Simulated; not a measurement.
# C2H6BClO: one molecule under many settings, part 2 of 2

Gaussian basis; the settings change from run to run.

**8. BHLYP/cc-pVDZ**

Set apart from the defaults: D3(BJ) dispersion.

Contents of in.yaml:

```yaml
crystal:
  periodic: [false, false, false]
  atoms:
    - {symbol: C, position_ang: [-0.327303, -0.639769, 1.365208]}
    - {symbol: C, position_ang: [-0.346009, 0.509080, 0.388975]}
    - {symbol: O, position_ang: [0.796392, 0.448989, -0.460097]}
    - {symbol: B, position_ang: [0.685875, 0.225562, -1.769729]}
    - {symbol: Cl, position_ang: [2.155035, 0.147432, -2.730094]}
    - {symbol: H, position_ang: [-1.171679, -0.559095, 2.053605]}
    - {symbol: H, position_ang: [0.595393, -0.634604, 1.947998]}
    - {symbol: H, position_ang: [-0.400025, -1.596104, 0.843002]}
    - {symbol: H, position_ang: [-0.297005, 1.466196, 0.914161]}
    - {symbol: H, position_ang: [-1.257366, 0.498226, -0.217616]}
    - {symbol: H, position_ang: [-0.368008, 0.077087, -2.314713]}
basis:
  gaussian: {orbitals: cc-pVDZ}
hamiltonian: {xc: {name: BHLYP}, dispersion: d3bj}
output: {forces: true}
```

Launch:

```
> dft run in.yaml --threads 4 --pin off --events-out ev --progress --plain --max-ram 10444MiB
```

The log of the run:

```text
Functional definition: BHLYP
  name "BHLYP"
  cite "Becke, J. Chem. Phys. 98, 1372 (1993) doi:10.1063/1.464304"
  cite "Becke, Phys. Rev. A 38, 3098 (1988) doi:10.1103/PhysRevA.38.3098"
  cite "Lee, Yang & Parr, Phys. Rev. B 37, 785 (1988) doi:10.1103/PhysRevB.37.785"
  parameter a = 0.5
  exchange = (1 - a)*b88_x + a*exact_x
  correlation = lyp_c
972 factors; integrals over basis functions are off by at most 8.7e-4 eV
mean field evaluation 1: about -17413.8750 eV, gradient 4.0e1 eV
mean field evaluation 2: about -17414.0250 eV, gradient 4.1e1 eV
mean field evaluation 4: about -17417.3014 eV, gradient 1.8e0 eV
mean field evaluation 8: about -17417.8454 eV, gradient 2.4e-1 eV
mean field evaluation 16: about -17417.8457 eV, gradient 3.3e-5 eV
mean field -17417.84569800 eV, -640.0940231618 hartree, gradient 3.6e-5 eV, S^2 0.000000; 0 other end points of the search recorded, 0 dependent functions left out
the calculation of the forces begins
reference -17417.84586800 eV, -640.0940294090 hartree; 24, 24 occupied and 80, 80 virtual orbitals, 972 factors
Total energy: -17418.10657839 eV, -640.1036103393 hartree
Atom 0 at    -0.327303    -0.639769     1.365208 Å, force    -0.007387     0.033378    -0.021230 eV/Å
Atom 1 at    -0.346009     0.509080     0.388975 Å, force     0.060766     0.020296    -0.055734 eV/Å
Atom 2 at     0.796392     0.448989    -0.460097 Å, force    -0.113239    -0.041671    -0.146238 eV/Å
Atom 3 at     0.685875     0.225562    -1.769729 Å, force    -0.219423     0.038633     0.320186 eV/Å
Atom 4 at     2.155035     0.147432    -2.730094 Å, force     0.207627    -0.008078    -0.121884 eV/Å
Atom 5 at    -1.171679    -0.559095     2.053605 Å, force    -0.036689     0.005810     0.027780 eV/Å
Atom 6 at     0.595393    -0.634604     1.947998 Å, force     0.048548    -0.000524     0.012848 eV/Å
Atom 7 at    -0.400025    -1.596104     0.843002 Å, force     0.005069    -0.042498    -0.028606 eV/Å
Atom 8 at    -0.297005     1.466196     0.914161 Å, force     0.005701    -0.007928    -0.005568 eV/Å
Atom 9 at    -1.257366     0.498226    -0.217616 Å, force     0.017891     0.002268     0.009263 eV/Å
Atom 10 at    -0.368008     0.077087    -2.314713 Å, force     0.031135     0.000315     0.009183 eV/Å
Dipole moment:    -0.484447     0.001786     0.389436 e Å
```

Wall time 0.75 s (4 threads of INTEL XEON PLATINUM 8581C at 2.30GHz, shared host).

Largest force 0.390 eV/Å, dipole 2.99 D.

**9. PBE0/cc-pVDZ**

This run has atoms shaken by 0.03 Å, density fitting with def2-universal-jkfit, D3(BJ) with three-body dispersion.

Contents of in.yaml:

```yaml
crystal:
  periodic: [false, false, false]
  atoms:
    - {symbol: C, position_ang: [-0.324133, -0.618688, 1.386766]}
    - {symbol: C, position_ang: [-0.362059, 0.536741, 0.408809]}
    - {symbol: O, position_ang: [0.815339, 0.462611, -0.457607]}
    - {symbol: B, position_ang: [0.713749, 0.273789, -1.761881]}
    - {symbol: Cl, position_ang: [2.159083, 0.102689, -2.764729]}
    - {symbol: H, position_ang: [-1.180709, -0.502983, 2.056131]}
    - {symbol: H, position_ang: [0.590950, -0.611068, 1.946257]}
    - {symbol: H, position_ang: [-0.416963, -1.648929, 0.831644]}
    - {symbol: H, position_ang: [-0.324445, 1.507825, 0.914392]}
    - {symbol: H, position_ang: [-1.274462, 0.457187, -0.273006]}
    - {symbol: H, position_ang: [-0.399273, 0.037102, -2.253823]}
basis:
  gaussian: {orbitals: cc-pVDZ, fitting: {mean_field: def2-universal-jkfit}}
hamiltonian: {xc: {name: PBE0}, dispersion: d3bjatm}
```

Same command.

The log of the run:

```text
Functional definition: PBE0
  name "PBE0"
  cite "Adamo & Barone, J. Chem. Phys. 110, 6158 (1999) doi:10.1063/1.478522"
  cite "Perdew, Burke & Ernzerhof, Phys. Rev. Lett. 77, 3865 (1996) doi:10.1103/PhysRevLett.77.3865"
  parent pbe
  parameter a = 0.25
  parameter kappa = 0.804
  parameter beta = 0.06672455060314922
  exchange = (1 - a)*pbe_x(kappa = kappa, mu = beta*pi^2/3) + a*exact_x
  correlation = pbe_c(beta = beta)
538 factors; integrals over basis functions are off by at most 2.8e-1 eV
mean field evaluation 1: about -17405.8461 eV, gradient 4.5e1 eV
mean field evaluation 2: about -17401.8958 eV, gradient 6.4e1 eV
mean field evaluation 4: about -17410.3932 eV, gradient 2.5e0 eV
mean field evaluation 8: about -17410.4060 eV, gradient 3.9e-2 eV
mean field -17410.40603088 eV, -639.8206204377 hartree, gradient 2.2e-5 eV, S^2 0.000000; 0 other end points of the search recorded, 0 dependent functions left out
reference -17410.40605790 eV, -639.8206214307 hartree; 24, 24 occupied and 80, 80 virtual orbitals, 538 factors
Total energy: -17410.57616654 eV, -639.8268728079 hartree
```

Wall time 0.4 s (4 threads of INTEL XEON PLATINUM 8581C at 2.30GHz, shared host).

**10. B3LYP5/6-31++G****

This run has multiplicity 3, a point charge of 0.50 e beside it, high accuracy.

Contents of in.yaml:

```yaml
crystal:
  periodic: [false, false, false]
  atoms:
    - {symbol: C, position_ang: [-0.327303, -0.639769, 1.365208]}
    - {symbol: C, position_ang: [-0.346009, 0.509080, 0.388975]}
    - {symbol: O, position_ang: [0.796392, 0.448989, -0.460097]}
    - {symbol: B, position_ang: [0.685875, 0.225562, -1.769729]}
    - {symbol: Cl, position_ang: [2.155035, 0.147432, -2.730094]}
    - {symbol: H, position_ang: [-1.171679, -0.559095, 2.053605]}
    - {symbol: H, position_ang: [0.595393, -0.634604, 1.947998]}
    - {symbol: H, position_ang: [-0.400025, -1.596104, 0.843002]}
    - {symbol: H, position_ang: [-0.297005, 1.466196, 0.914161]}
    - {symbol: H, position_ang: [-1.257366, 0.498226, -0.217616]}
    - {symbol: H, position_ang: [-0.368008, 0.077087, -2.314713]}
basis:
  gaussian: {orbitals: "6-31++G**", point_charges: [{charge: 0.50, position_ang: [6.626, -0.413, -0.454]}]}
magnetization: {spin_polarized: true, initial_magnetization: 2}
hamiltonian: {xc: {name: B3LYP5}}
accuracy: high
```

Same command.

The log of the run:

```text
Functional definition: B3LYP5
  name "B3LYP5"
  cite "Stephens, Devlin, Chabalowski & Frisch, J. Phys. Chem. 98, 11623 (1994) doi:10.1021/j100096a001"
  cite "Becke, Phys. Rev. A 38, 3098 (1988) doi:10.1103/PhysRevA.38.3098"
  cite "Lee, Yang & Parr, Phys. Rev. B 37, 785 (1988) doi:10.1103/PhysRevB.37.785"
  cite "Vosko, Wilk & Nusair, Can. J. Phys. 58, 1200 (1980) doi:10.1139/p80-159"
  parameter a0 = 0.2
  parameter ax = 0.72
  parameter ac = 0.81
  exchange = (1 - a0 - ax)*slater_x + ax*b88_x + a0*exact_x
  correlation = (1 - ac)*vwn5_c + ac*lyp_c
2925 factors; integrals over basis functions are off by at most 4.1e-9 eV
mean field evaluation 1: about -17394.8527 eV, gradient 5.3e1 eV
mean field evaluation 2: about -17308.6408 eV, gradient 1.3e2 eV
mean field evaluation 4: about -17408.6577 eV, gradient 1.3e1 eV
mean field evaluation 8: about -17409.3387 eV, gradient 3.3e-1 eV
mean field evaluation 16: about -17409.4621 eV, gradient 7.0e-1 eV
mean field evaluation 32: about -17409.4759 eV, gradient 2.7e0 eV
mean field -17409.53082949 eV, -639.7884573801 hartree, gradient 1.7e-8 eV, S^2 2.004780; 5 other end points of the search recorded, 0 dependent functions left out
reference -17409.53087609 eV, -639.7884590926 hartree; 25, 23 occupied and 110, 112 virtual orbitals, 2925 factors
Total energy: -17409.53087609 eV, -639.7884590926 hartree
```

Run time: 9 s. Hardware: 4 threads of INTEL XEON PLATINUM 8581C at 2.30GHz, shared host; peak memory 0.88 GiB.

⟨S²⟩ 2.005.

**11. The runs in one table**

| level | charge | multiplicity | geometry | functions | energy (eV) | time |
| --- | --- | --- | --- | --- | --- | --- |
| B3LYP/def2-TZVPP | 0 | 1 | relaxed | 250 | -17423.579 | 1 s |
| wB97/def2-TZVPD | 0 | 1 | shaken, point charge | 251 | -17414.711 | 3.7 s |
| B97M-V/def2-TZVP | 1 | 2 | relaxed | 197 | -17408.158 | 24 s |
| PBEsol/aug-pcseg-2 | 0 | 3 | relaxed, point charge | 372 | -17372.684 | 50 s |
| PBEsol/6-31++G** | 0 | 1 | relaxed | 135 | -17370.056 | 2.4 s |
| B3LYP/cc-pVTZ | 0 | 1 | relaxed | 238 | -17423.264 | 1.9 s |
| BHLYP/cc-pVDZ | 0 | 1 | relaxed | 104 | -17418.107 | 0.75 s |
| PBE0/cc-pVDZ | 0 | 1 | shaken | 104 | -17410.576 | 0.4 s |
| B3LYP5/6-31++G** | 0 | 3 | relaxed, point charge | 135 | -17409.531 | 9 s |

**12. Results**

The summary covers parts 1 to 2.

| quantity | value |
| --- | --- |
| runs | 9 |
| quickest | PBE0/cc-pVDZ, 0.4 s |
| slowest | PBEsol/aug-pcseg-2, 50 s |
| spread of total energies, same state and geometry | 53.5 eV |
| dipole, same state and geometry | 2.87 to 3.05 D |

**Reading.** PBEsol/aug-pcseg-2 took 125 times as long as PBE0/cc-pVDZ. The jobs differ in tasks and options as well as level. Total energies at one charge and spin differ by 54 eV between levels, so only differences within one level mean anything. At the PBE0-D4/def2-TZVP geometry and in the same state, runs without warnings or point charges leave forces up to 0.52 eV/Å (PBEsol/6-31++G**). At that geometry and state the dipole changes by 6 % between the lowest and highest value.

Hardware for the timed runs behind this: 4 threads of Intel Xeon Platinum 8581C. The machines were shared with other jobs. The program was a development build.
